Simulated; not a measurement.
# Cd7C: what a guessed cell relaxes into, part 2 of 3

The task: take a trial cell of Cd7C to zero force and stress, then test the end with a random kick.

DFT PBE, scalar-relativistic, plane waves, PAW.

**4. Full relaxation**

Contents of input.yaml:

```yaml
crystal:
  lattice:
    - [0.0, 4.4121517, 4.4121517]
    - [4.4121517, 0.0, 4.4121517]
    - [4.4121517, 4.4121517, 0.0]
  atoms:
    - { symbol: Cd, position: [0.0, 0.0, 0.0] }
    - { symbol: Cd, position: [0.0, 0.5, 0.0] }
    - { symbol: Cd, position: [0.5, 0.0, 0.0] }
    - { symbol: Cd, position: [0.0, 0.5, 0.5] }
    - { symbol: Cd, position: [0.5, 0.0, 0.5] }
    - { symbol: Cd, position: [0.0, 0.0, 0.5] }
    - { symbol: Cd, position: [0.5, 0.5, 0.0] }
    - { symbol: C, position: [0.5, 0.5, 0.5], spin: 0.59 }
basis:
  ecutwfc: 420
kpoints:
  mp_grid: { grid: [8, 8, 8] }
hamiltonian:
  xc: pbe
scf:
  occupations: { method: gaussian, width: 0.1 }
output:
  forces: true
  stress: true
  eigenvalues: true
  populations: true
  write_density: true
  write_potential: true
  elf: true
  volumetric_format: npy
magnetization:
  spin_polarized: true
relax:
  adjacent_minimum: "off"
  f_tol: 0.01
  max_steps: 80
  cell: { stress_tol: 0.05 }
```

On the command line:

```
dft run input.yaml --threads 1 --pin off --max-ram 2560MiB --backend cpu --events-out ev --progress --plain --runs-dir out
```

The log of the run:

```text
Warning: RAYON_NUM_THREADS=1 ignored (pool sized by the plan → 1); use --threads N
Engine: dft, x86_64-unknown-linux-gnu
Pseudopotentials: kind: paw
Pseudopotential: Cd, paw, valence charge 20, recommended cutoff 420 eV (normal), Cd.paw
Pseudopotential: C, paw, valence charge 4, recommended cutoff 420 eV (normal), C.paw
Functional definition: PBE
  parameter kappa = 0.804
  parameter beta = 0.06672455060314922
  exchange = pbe_x(kappa = kappa, mu = beta*pi^2/3)
  correlation = pbe_c(beta = beta)
Crystal: 8 atoms, lattice volume = 171.783 Å³
Basis set: ecut = 420 eV, 3383 PW (Γ), exchange–correlation on 90×90×90 points (8 copies of the dense FFT grid, shifted against one another)
Bands: 87, of which v1, the nominal top of the filled ones, is band 72 counted from 1 (71 counted from 0)
Symmetry: 48 space group operations
Space group: Fm-3m (ITA 225), of the structure as read, at distance tolerance 5.6e-5 Å
Magnetic group: BNS 225.116 (UNI 1618), of the structure as read, at distance tolerance 5.6e-5 Å
k-points: 29 of 512
Non-local potential: Cd, projectors of the file, l = 0: 3, l = 1: 2, l = 2: 2, l = 3: 1
Non-local potential: C, projectors of the file, l = 0: 2, l = 1: 2, l = 2: 1
PAW form: soft (Blöchl's): semilocal exchange-correlation on the pseudo side does not see the compensation charge
PAW one-centre angular grid: Cd, 590 points (default); XC on 64 Gauss nodes
PAW one-centre angular grid: C, 110 points (default); XC on 64 Gauss nodes
Initial density: superposition of atomic densities (chi_scale 0.1, normalization cell, long waves kept (reshape's long-wave potential 0.04 eV rms))
Starting moments: Σ|m| = 0.59 μB on 1 of 8 sites
Initial wavefunctions: pseudopotential atomic-orbital guess
Functional: x = pbe(κ = 0.804, μ = 0.2195149727645171), c = pbe(β = 0.06672455060314922)
iter 1 solved again at ethr=8.86e-4 eV; its pass at ethr=3.10e-3 eV (dr2=1.28e0 eV) is discarded
SCF iter   1: F=—  HF=-58027.017858 eV  |F-HF|=—  |Δ(HF+E_count)|=         —  Δρ=9.96e-3 (↑9.96e-3 ↓9.91e-3)  dr2=1.26e0  dr2_m=1.71e-3  M=0.492 μB ∫|m|=0.642 μB  β_m=0.30  ethr=8.86e-4  ⟨swp⟩=2.2  Hψ=21870  notcnv=0
preconditioner: auto → Kerker (q_TF=auto, 2.649 Å⁻¹)  [metal: Δε(μ)=0.005 eV  Ē_g=11.754 eV  σ=0.100 eV  W_gap=0.03  n_scr=58 (ndim 8)  ℏωp=26.6 eV  f_vac=0.000  D(μ)=2.57/eV (n_scr^D=14)]
spin=Collinear: Kerker preconditioning applied to the charge; magnetization (m = ρ↑ − ρ↓) channel mixes plain (no charge-response kernel on spin).
SCF iter   2: F=—  HF=-58026.935089 eV  |F-HF|=—  |Δ(HF+E_count)|=   8.28e-2  Δρ=7.73e-3 (↑7.73e-3 ↓7.53e-3)  dr2=5.52e-1  dr2_m=1.88e-3  M=0.435 μB ∫|m|=0.599 μB  β_m=0.30  ethr=8.78e-4  ⟨swp⟩=1.1  Hψ=5053  notcnv=0
SCF iter   3: F=—  HF=-58026.863054 eV  |F-HF|=—  |Δ(HF+E_count)|=   7.20e-2  Δρ=4.97e-3 (↑4.97e-3 ↓4.10e-3)  dr2=1.28e-1  dr2_m=2.36e-3  M=0.398 μB ∫|m|=0.564 μB  β_m=0.30  ethr=3.84e-4  ⟨swp⟩=1.9  Hψ=5607  notcnv=0  defer=37
SCF iter   4: F=—  HF=-58026.848661 eV  |F-HF|=—  |Δ(HF+E_count)|=   1.44e-2  Δρ=2.01e-3 (↑2.01e-3 ↓1.69e-3)  dr2=1.02e-2  dr2_m=1.34e-3  M=0.391 μB ∫|m|=0.552 μB  β_m=0.30  ethr=8.90e-5  ⟨swp⟩=2.1  Hψ=8040  notcnv=0  defer=60
SCF iter   5: F=—  HF=-58026.852802 eV  |F-HF|=—  |Δ(HF+E_count)|=   4.14e-3  Δρ=1.14e-3 (↑1.14e-3 ↓1.13e-3)  dr2=3.39e-3  dr2_m=9.68e-4  M=0.384 μB ∫|m|=0.542 μB  β_m=0.30  ethr=7.06e-6  ⟨swp⟩=2.4  Hψ=8390  notcnv=0  defer=60
SCF iter   6: F=—  HF=-58026.855026 eV  |F-HF|=—  |Δ(HF+E_count)|=   2.22e-3  Δρ=8.01e-4 (↑8.01e-4 ↓7.72e-4)  dr2=4.09e-4  dr2_m=8.42e-4  M=0.374 μB ∫|m|=0.528 μB  β_m=0.30  ethr=2.36e-6  ⟨swp⟩=2.4  Hψ=7720  notcnv=0  defer=60
SCF iter   7: F=—  HF=-58026.855626 eV  |F-HF|=—  |Δ(HF+E_count)|=   6.00e-4  Δρ=7.46e-4 (↑7.46e-4 ↓6.31e-4)  dr2=8.16e-5  dr2_m=7.29e-4  M=0.366 μB ∫|m|=0.516 μB  β_m=0.30  ethr=2.84e-7  ⟨swp⟩=2.0  Hψ=7110  notcnv=0  defer=60
SCF iter   8: F=—  HF=-58026.856162 eV  |F-HF|=—  |Δ(HF+E_count)|=   5.36e-4  Δρ=6.42e-4 (↑6.42e-4 ↓6.09e-4)  dr2=2.18e-5  dr2_m=6.06e-4  M=0.359 μB ∫|m|=0.506 μB  β_m=0.30  ethr=5.67e-8  ⟨swp⟩=2.0  Hψ=7135  notcnv=0  defer=60
SCF iter   9: F=—  HF=-58026.856478 eV  |F-HF|=—  |Δ(HF+E_count)|=   3.16e-4  Δρ=5.92e-4 (↑5.41e-4 ↓5.92e-4)  dr2=1.40e-5  dr2_m=5.04e-4  M=0.353 μB ∫|m|=0.496 μB  β_m=0.30  ethr=1.51e-8  ⟨swp⟩=2.0  Hψ=8807  notcnv=0  defer=60
SCF iter  10: F=—  HF=-58026.856744 eV  |F-HF|=—  |Δ(HF+E_count)|=   2.66e-4  Δρ=5.49e-4 (↑5.49e-4 ↓5.17e-4)  dr2=6.35e-6  dr2_m=4.47e-4  M=0.347 μB ∫|m|=0.485 μB  β_m=0.30  ethr=9.69e-9  ⟨swp⟩=2.0  Hψ=7140  notcnv=0  defer=60
SCF iter  11: F=—  HF=-58026.856974 eV  |F-HF|=—  |Δ(HF+E_count)|=   2.30e-4  Δρ=4.95e-4 (↑4.88e-4 ↓4.95e-4)  dr2=9.00e-7  dr2_m=3.81e-4  M=0.341 μB ∫|m|=0.476 μB  β_m=0.30  ethr=4.41e-9  ⟨swp⟩=2.1  Hψ=7170  notcnv=0  defer=60
SCF iter  12: F=—  HF=-58026.857166 eV  |F-HF|=—  |Δ(HF+E_count)|=   1.92e-4  Δρ=4.62e-4 (↑4.54e-4 ↓4.62e-4)  dr2=5.40e-7  dr2_m=3.30e-4  M=0.336 μB ∫|m|=0.467 μB  β_m=0.30  ethr=6.25e-10  ⟨swp⟩=2.9  Hψ=9139  notcnv=0  defer=60
SCF iter  13: F=—  HF=-58026.857333 eV  |F-HF|=—  |Δ(HF+E_count)|=   1.66e-4  Δρ=4.58e-4 (↑4.58e-4 ↓4.07e-4)  dr2=1.01e-5  dr2_m=2.94e-4  M=0.331 μB ∫|m|=0.459 μB  β_m=0.30  ethr=3.75e-10  ⟨swp⟩=3.0  Hψ=10149  notcnv=0  defer=60
Mixer restart at iter 13: flushing history
spin-set hold released at iteration 13 (site moments contracting): the magnetisation degrees of freedom join the quasi-Newton model from the next iteration; the mixer history was flushed
SCF iter  14: F=—  HF=-58026.857477 eV  |F-HF|=—  |Δ(HF+E_count)|=   1.44e-4  Δρ=4.22e-4 (↑4.22e-4 ↓3.84e-4)  dr2=5.91e-6  dr2_m=2.56e-4  M=0.326 μB ∫|m|=0.451 μB  β_m=0.17  ethr=3.75e-10  ⟨swp⟩=2.9  Hψ=7712  notcnv=0  defer=60
SCF iter  15: F=—  HF=-58026.857887 eV  |F-HF|=—  |Δ(HF+E_count)|=   4.10e-4  Δρ=3.37e-4 (↑3.37e-4 ↓2.92e-4)  dr2=8.33e-6  dr2_m=1.56e-4  M=0.310 μB ∫|m|=0.423 μB  β_m=0.26  ethr=3.75e-10  ⟨swp⟩=3.1  Hψ=9738  notcnv=0  defer=60
SCF iter  16: F=—  HF=-58026.858363 eV  |F-HF|=—  |Δ(HF+E_count)|=   4.76e-4  Δρ=1.85e-4 (↑1.69e-4 ↓1.85e-4)  dr2=1.83e-6  dr2_m=4.93e-5  M=0.280 μB ∫|m|=0.375 μB  β_m=0.62  ethr=3.75e-10  ⟨swp⟩=3.7  Hψ=10276  notcnv=0  defer=68
SCF iter  17: F=—  HF=-58026.858621 eV  |F-HF|=—  |Δ(HF+E_count)|=   2.58e-4  Δρ=7.14e-5 (↑4.62e-5 ↓7.14e-5)  dr2=3.01e-6  dr2_m=5.35e-6  M=0.243 μB ∫|m|=0.316 μB  β_m=0.81  ethr=3.75e-10  ⟨swp⟩=3.7  Hψ=11143  notcnv=0  defer=152
SCF iter  18: F=—  HF=-58026.858663 eV  |F-HF|=—  |Δ(HF+E_count)|=   4.24e-5  Δρ=9.42e-6 (↑7.21e-6 ↓9.42e-6)  dr2=1.38e-7  dr2_m=9.24e-8  M=0.214 μB ∫|m|=0.273 μB  β_m=0.91  ethr=3.75e-10  ⟨swp⟩=3.3  Hψ=10603  notcnv=0  defer=182
SCF iter  19: F=—  HF=-58026.858664 eV  |F-HF|=—  |Δ(HF+E_count)|=   3.09e-7  Δρ=2.92e-6 (↑2.92e-6 ↓2.34e-6)  dr2=3.32e-8  dr2_m=6.44e-9  M=0.214 μB ∫|m|=0.274 μB  β_m=0.95  ethr=6.94e-11  ⟨swp⟩=12.3  Hψ=31653  notcnv=0
SCF iter  20: F=—  HF=-58026.858664 eV  |F-HF|=—  |Δ(HF+E_count)|=   2.64e-8  Δρ=9.73e-7 (↑8.23e-7 ↓9.73e-7)  dr2=6.09e-9  dr2_m=3.99e-10  M=0.214 μB ∫|m|=0.274 μB  β_m=0.98  ethr=2.31e-11  ⟨swp⟩=6.0  Hψ=22576  notcnv=0
SCF iter  21: F=-58026.858664 eV  HF=-58026.858664 eV  |F-HF|=3.93e-10  |Δ(HF+E_count)|=  7.13e-10  Δρ=5.02e-7 (↑3.22e-7 ↓5.02e-7)  dr2=1.15e-9  dr2_m=1.31e-10  M=0.214 μB ∫|m|=0.274 μB  ethr=4.23e-12  ⟨swp⟩=6.0  Hψ=20765  notcnv=0
SCF 1 converged in 21 iterations: F = -58026.858664 eV  dr2 = 1.15e-9
relax step   1: F+E_penalty+E_count = -58026.85866379 eV  Δ(F+E_penalty+E_count) = +0.000e0 eV  max|allowed force component| = 7.396e-29 eV/Å  Δτ_max = 0.0000 Å  P = -2.612 GPa  Ω = 171.783 Å³  (21 SCF iters, dr2 threshold 1.00e-7 eV, accepted)
[... 24 lines left out ...]
relax step   2: F+E_penalty+E_count = -58026.92818105 eV  Δ(F+E_penalty+E_count) = -6.952e-2 eV  max|allowed force component| = 8.441e-29 eV/Å  Δτ_max = 0.0000 Å  P = +1.363 GPa  Ω = 159.156 Å³  energy of the carried Pulay correction = +6.780e-3 eV  (12 SCF iters, dr2 threshold 8.00e-7 eV, accepted)
[... 25 lines left out ...]
relax step   3: F+E_penalty+E_count = -58026.94081597 eV  Δ(F+E_penalty+E_count) = -1.263e-2 eV  max|allowed force component| = 3.133e-28 eV/Å  Δτ_max = 0.0000 Å  P = -0.163 GPa  Ω = 163.272 Å³  energy of the carried Pulay correction = +4.514e-3 eV  (12 SCF iters, dr2 threshold 8.00e-7 eV, accepted)
[... 17 lines left out ...]
relax step   4: F+E_penalty+E_count = -58026.94129994 eV  Δ(F+E_penalty+E_count) = -4.840e-4 eV  max|allowed force component| = 3.182e-28 eV/Å  Δτ_max = 0.0000 Å  P = -0.008 GPa  Ω = 162.823 Å³  energy of the carried Pulay correction = +4.758e-3 eV  (8 SCF iters, dr2 threshold 6.62e-8 eV, accepted)
[... 15 lines left out ...]
relax step   5: F+E_penalty+E_count = -58026.93665461 eV  Δ(F+E_penalty+E_count) = +4.645e-3 eV  max|allowed force component| = 2.870e-28 eV/Å  Δτ_max = 0.0000 Å  P = -0.015 GPa  Ω = 162.823 Å³  stress off target by 1.54e-2 GPa  SCF on the basis re-selected at this cell (its energy is not comparable with the rows above)  (9 SCF iters)
basis re-selected at this cell: Δ(F+E_penalty+E_count) = +4.645e-3 eV, ΔP = -0.008 GPa vs the last step (what re-selecting the basis moved, of the pressure what is left beyond the Pulay correction that the steps carried, after the strain that the cell walked since its last selection, with what the two solves' SCF thresholds leave and, on support functions, any second-order correction that the steps lacked; it is no measure of the basis error at this ecutwfc). This SCF's stress stands 1.54e-2 GPa from its target on what of the cell is left free (relax.cell.stress_tol is 5.00e-2 GPa) and its largest allowed force component is 2.87e-28 eV/Å (relax.f_tol is 1.00e-2 eV/Å): within both
SCF converged after 9 iterations
Magnetization: 0.0005 μB (72.0002 up, 71.9998 down)
Absolute magnetization: 0.0006 μB (∫|ρ↑−ρ↓|, with the PAW one-centre terms)
Spin contamination: 0.0000 ħ² per cell (⟨S²⟩ above its minimum at these occupations)
Per-site moments (μB) at R_I (Å): [(1.1101452351259944e-5, 1.2641665353313283), (-9.597933173876371e-7, 1.2641665353313283), (-9.597933180454291e-7, 1.2641665353313283), (-9.597933177016318e-7, 1.2641665353313283), (-9.597933179766865e-7, 1.2641665353313283), (-9.597933178369898e-7, 1.2641665353313283), (-9.597933174528604e-7, 1.2641665353313283), (0.00042798878097866793, 1.2641665353313283)]
Free energy (F): -58026.936655 eV
Harris-Foulkes:  -58026.936655 eV  (|F-HF|=7.28e-11)
Internal energy: -58026.919217 eV  (E = F + TS)
E sigma→0 (E₀):  -58026.927936 eV
Entropy (-TS):   -0.017437 eV (-2.180 meV/atom)
Fermi energy:    13.769580 eV
--- Per-component energies (eV) ---
  E_band       = -2838.744739
  E_kinetic    = 3607.220357
  E_local      = -21600.031003  (includes V_loc(G=0)·N_el)
  E_nonlocal   = 253.845128
  E_hartree    = 10141.440171
  E_xc         = -1284.121864
  E_vxc        = -1609.656123  (∫ρ·V_xc dr)
  E_paw        = -28672.247451  (= ΣΔE_a)
  E_vpaw       = -3773.003461  (= ΣTr[D̂ρ^β])
  E_aug_tail   = 0.000095  (compensation charges beyond the density's cutoff)
  E_ewald      = -20473.024651
  E_smearing   = -0.017437  (= −TS)
  E_closure    = 0.000000  (closes the sum)
  Σ components = -58026.936655   (vs F -58026.936655, Δ=0.00e0)
--- Forces (eV/Å), atoms counted from 1 ---
  atom   1  Cd     0.00000000     0.00000000    -0.00000000
  atom   2  Cd     0.00000000    -0.00000000     0.00000000
  atom   3  Cd     0.00000000    -0.00000000    -0.00000000
  atom   4  Cd     0.00000000    -0.00000000     0.00000000
  atom   5  Cd     0.00000000    -0.00000000     0.00000000
  atom   6  Cd     0.00000000    -0.00000000    -0.00000000
  atom   7  Cd     0.00000000    -0.00000000    -0.00000000
  atom   8  C      0.00000000    -0.00000000    -0.00000000
  max |Σ_I F_I| component: 2.39e-27 eV/Å
--- Stress (GPa, compression-positive) ---
       -0.015400      -0.000000      -0.000000
       -0.000000      -0.015400      -0.000000
       -0.000000       0.000000      -0.015400
  P = ⅓ Tr σ = -0.0154 GPa (-0.154 kbar)
--- Band table (eV; the first three rows and the last of 58) ---
  k-point 0 ↑: bands = ["-89.3453", "-89.1800", "-89.1774", "-89.1774", "-89.1774", "-89.1762", "-89.1762", "-50.3957", "-50.3957", "-50.3957", "-50.2793", "-50.2620", "-50.2620", "-50.2620", "-50.2417", "-50.2417", "-50.2417", "-50.2396", "-50.2396", "-50.2350", "-50.2350", "-50.2350", "-50.1986", "-50.1986", "-50.1986", "-50.1867", "-50.1867", "-50.1867", "3.6412", "3.8568", "3.8568", "3.8568", "3.9048", "4.0931", "4.0931", "4.2415", "4.2631", "4.2631", "4.2631", "4.5495", "4.5495", "4.5495", "4.6395", "4.6395", "4.6395", "4.9039", "4.9039", "5.1491", "5.1491", "5.1491", "5.3336", "5.3336", "5.4921", "5.4921", "5.5488", "5.5488", "5.5488", "5.5703", "5.5712", "5.5712", "5.5712", "5.6723", "5.6723", "5.6723", "7.5607", "11.1393", "11.1393", "11.1393", "11.3353", "12.6041", "12.6041", "12.6041", "12.7269", "12.7269", "12.7269", "14.3497", "15.6581", "15.6581", "17.2393", "17.2393", "17.2393", "21.2956", "21.2956", "21.2956", "22.8773", "23.1446", "23.1446"]
[... 3 lines left out ...]
--- Relaxed structure (4 steps of the walk, 4 accepted, 1 SCFs on fresh bases) ---
  F+E_penalty+E_count = -58026.93665461 eV   max|allowed force component| = 2.870e-28 eV/Å   (the final SCF, on the basis selected at the relaxed cell)
  cell:  # Å, volume = 162.8231 Å³
    - [-1.554088470033155e-33, 4.3340641439121725, 4.3340641439121725]
    - [4.3340641439121725, -4.076297626316472e-34, 4.3340641439121725]
    - [4.3340641439121725, 4.3340641439121725, -6.369215041119487e-34]
  atoms:
    - { symbol: Cd, position: [-3.236849879689881e-35, 3.4585129969981107e-35, 2.9924520836638245e-35] }
    - { symbol: Cd, position: [0.0, 0.49999999999999994, 0.0] }
    - { symbol: Cd, position: [0.49999999999999994, 0.0, 0.0] }
    - { symbol: Cd, position: [0.0, 0.49999999999999994, 0.4999999999999999] }
    - { symbol: Cd, position: [0.49999999999999994, 0.0, 0.4999999999999999] }
    - { symbol: Cd, position: [-3.881381479519295e-35, -3.881381479519295e-35, 0.49999999999999994] }
    - { symbol: Cd, position: [0.49999999999999994, 0.49999999999999994, 0.0] }
    - { symbol: C, position: [0.49999999999999994, 0.49999999999999994, 0.49999999999999994] }
--- Löwdin populations: 8 sites ---
  site symbol       q [e]    m [muB]
     0     Cd     19.4361    -0.0000
     1     Cd     19.3742    -0.0000
     2     Cd     19.3742    -0.0000
     3     Cd     19.3742    -0.0000
     4     Cd     19.3742    -0.0000
     5     Cd     19.3742    -0.0000
     6     Cd     19.3742    -0.0000
     7      C      5.2538     0.0005
  spilling = 0.021282 (of n_electrons = 144.000000)
```

Wall time 3.1 min (1 thread of Intel Xeon 6985P-C at 2.30GHz (Granite Rapids), shared host); peak memory 0.94 GiB.

The steps of the relaxation:

| step | energy from step 1 (eV/cell) | largest force component (eV/Å) | pressure (GPa) | volume (Å³) |
| --- | --- | --- | --- | --- |
| 1 | 0.0000 | 0.0000 | -2.61 | 171.78 |
| 2 | -0.0695 | 0.0000 | 1.36 | 159.16 |
| 3 | -0.0822 | 0.0000 | -0.16 | 163.27 |
| 4 | -0.0826 | 0.0000 | -0.01 | 162.82 |
| 5 | -0.0780 | 0.0000 | -0.02 | 162.82 |

Step 1 is the start. Step 5 repeats the geometry before it on a plane-wave basis chosen anew for that cell, so its energy need not be comparable with the rows above.

Lengths and angles in the start's conventional setting:

|  | before | after | change |
| --- | --- | --- | --- |
| a (Å) | 8.824 | 8.668 | -1.8 % |
| b (Å) | 8.824 | 8.668 | -1.8 % |
| c (Å) | 8.824 | 8.668 | -1.8 % |
| volume (Å³/atom) | 21.47 | 20.35 | -5.2 % |
| shortest distance (Å) | 3.120 | 3.065 | -1.8 % |
| space group (0.01 Å) | Fm-3m | Fm-3m | same |

Forces and stress were held to the start's 48 operations: a distortion of lower symmetry was not tested.

Site by site:

| atom | Löwdin electrons |
| --- | --- |
| Cd1 | 19.44 |
| Cd2 | 19.37 |
| Cd3 | 19.37 |
| Cd4 | 19.37 |
| Cd5 | 19.37 |
| Cd6 | 19.37 |
| Cd7 | 19.37 |
| C8 | 5.25 |

The Löwdin counts miss 3.07 of the 144 electrons, which the atomic orbitals do not span, so they are no charges.

The maps below are laid out on this run's own conventional cell (a, b, c = 8.668, 8.668, 8.668 Å).

Density in a lattice plane of the grid's cell (edges 8.67 and 8.67 Å, at 0.000 of the third edge), which holds Cd and C.

Values in e/Å³, 12 rows by 12 columns:
```
 3.36  0.61  0.14  0.13  0.11  0.28  0.71  0.28  0.11  0.13  0.14  0.61
 0.14  0.14  0.61  3.36  0.58  0.11  0.09  0.11  0.58  3.36  0.61  0.14
 0.07  0.13  3.36 26.50  3.36  0.13  0.07  0.13  3.36 26.54  3.36  0.13
 0.09  0.11  0.58  3.36  0.61  0.14  0.14  0.14  0.61  3.36  0.58  0.11
 0.71  0.28  0.11  0.13  0.14  0.61  3.36  0.61  0.14  0.13  0.11  0.28
 1.39  0.71  0.09  0.07  0.14  3.36 26.56  3.36  0.14  0.07  0.09  0.71
 0.71  0.28  0.11  0.13  0.14  0.61  3.36  0.61  0.14  0.13  0.11  0.28
 0.09  0.11  0.58  3.36  0.61  0.14  0.14  0.14  0.61  3.36  0.58  0.11
 0.07  0.13  3.36 26.54  3.36  0.13  0.07  0.13  3.36 26.50  3.36  0.13
 0.14  0.14  0.61  3.36  0.58  0.11  0.09  0.11  0.58  3.36  0.61  0.14
 3.36  0.61  0.14  0.13  0.11  0.28  0.71  0.28  0.11  0.13  0.14  0.61
26.56  3.36  0.14  0.07  0.09  0.71  1.39  0.71  0.09  0.07  0.14  3.36
```
Columns run along the first of these edges and rows up along the second, over one cell in 12 and 12 even steps from the bottom left corner. Atoms in the plane (fractional): Cd at (0.00, 0.00), Cd at (0.50, 0.50), Cd at (0.25, 0.25), Cd at (0.75, 0.75), Cd at (0.25, 0.75), Cd at (0.75, 0.25), C at (0.00, 0.50), C at (0.50, 0.00).

ELF in the same plane.

Ten even steps from ' ' (0.10) to '@' (0.92):
```
**++::......      ==%%%%**%%%%==      ......::++
::::........      ..==##%%##==..      ........::
..........::::::..    ::::::    ..::::::........
  ......::++**++::              ::++**++::......
      ..--##@@##--..          ..--##@@##--..    
        ::++**++::......  ......::++**++::      
::::    ..::::::..................::::::..    ::
%%##==..      ........::::::........      ..==##
**%%%%==      ......::++**++::......      ==%%%%
  ++%%++..      ....--##@@##--....      ..++%%++
**%%%%==      ......::++**++::......      ==%%%%
%%##==..      ........::::::........      ..==##
::::    ..::::::..................::::::..    ::
        ::++**++::......  ......::++**++::      
      ..--##@@##--..          ..--##@@##--..    
  ......::++**++::              ::++**++::......
..........::::::..    ::::::    ..::::::........
::::........      ..==##%%##==..      ........::
**++::......      ==%%%%**%%%%==      ......::++
@@##--....      ..++%%++  ++%%++..      ....--##
```
Columns run along the first of these edges and rows up along the second, over one cell in 24 and 20 even steps from the bottom left corner. Atoms in the plane (fractional): Cd at (0.00, 0.00), Cd at (0.50, 0.50), Cd at (0.25, 0.25), Cd at (0.75, 0.75), Cd at (0.25, 0.75), Cd at (0.75, 0.25), C at (0.00, 0.50), C at (0.50, 0.00).

Both are smooth fields of the valence electrons: close to the nuclei they are not physical.

Maxima of ELF outside the ion cores: 0.84 in the shell around C, 0.7 Å from C.

**5. Kick test: the unmoved cell on a coarse mesh**

Contents of input.yaml:

```yaml
crystal:
  lattice:
    - [0.0, 4.3340641439, 4.3340641439]
    - [4.3340641439, 0.0, 4.3340641439]
    - [4.3340641439, 4.3340641439, 0.0]
  atoms:
    - { symbol: Cd, position: [1.0, 0.0, 0.0] }
    - { symbol: Cd, position: [0.0, 0.5, 1.0] }
    - { symbol: Cd, position: [0.5, 0.0, 1.0] }
    - { symbol: Cd, position: [0.0, 0.5, 0.5] }
    - { symbol: Cd, position: [0.5, 0.0, 0.5] }
    - { symbol: Cd, position: [0.0, 1.0, 0.5] }
    - { symbol: Cd, position: [0.5, 0.5, 1.0] }
    - { symbol: C, position: [0.5, 0.5, 0.5] }
basis:
  ecutwfc: 420
kpoints:
  mp_grid: { grid: [4, 4, 4] }
hamiltonian:
  xc: pbe
scf:
  occupations: { method: gaussian, width: 0.2 }
  lower_state_search: "off"
output:
  forces: true
  stress: true
  eigenvalues: true
```

On the command line:

```
dft run input.yaml --threads 1 --pin off --max-ram 2560MiB --backend cpu --events-out ev --progress --plain --runs-dir out
```

The log of the run, shortened:

```text
Warning: RAYON_NUM_THREADS=1 ignored (pool sized by the plan → 1); use --threads N
[...]
[... 4 set-up lines as earlier in the session ...]
[...]
Crystal: 8 atoms, lattice volume = 162.823 Å³
[...]
  atom   5  Cd     0.00000000    -0.00000000     0.00000000
  atom   6  Cd     0.00000000    -0.00000000     0.00000000
  atom   7  Cd     0.00000000    -0.00000000    -0.00000000
  atom   8  C     -0.00000000    -0.00000000     0.00000000
[...]
--- Stress (GPa, compression-positive) ---
        0.537216       0.000000       0.000000
        0.000000       0.537216      -0.000000
        0.000000       0.000000       0.537216
  P = ⅓ Tr σ = 0.5372 GPa (5.372 kbar)
--- Band table (eV; the first three rows and the last of 8) ---
[...]
```

It took 2.6 s on 1 thread of Intel Xeon 6985P-C at 2.30GHz (Granite Rapids), shared host; peak memory 0.5 GiB.

The cell holds 8 atoms.

[end of part 2 of 3]
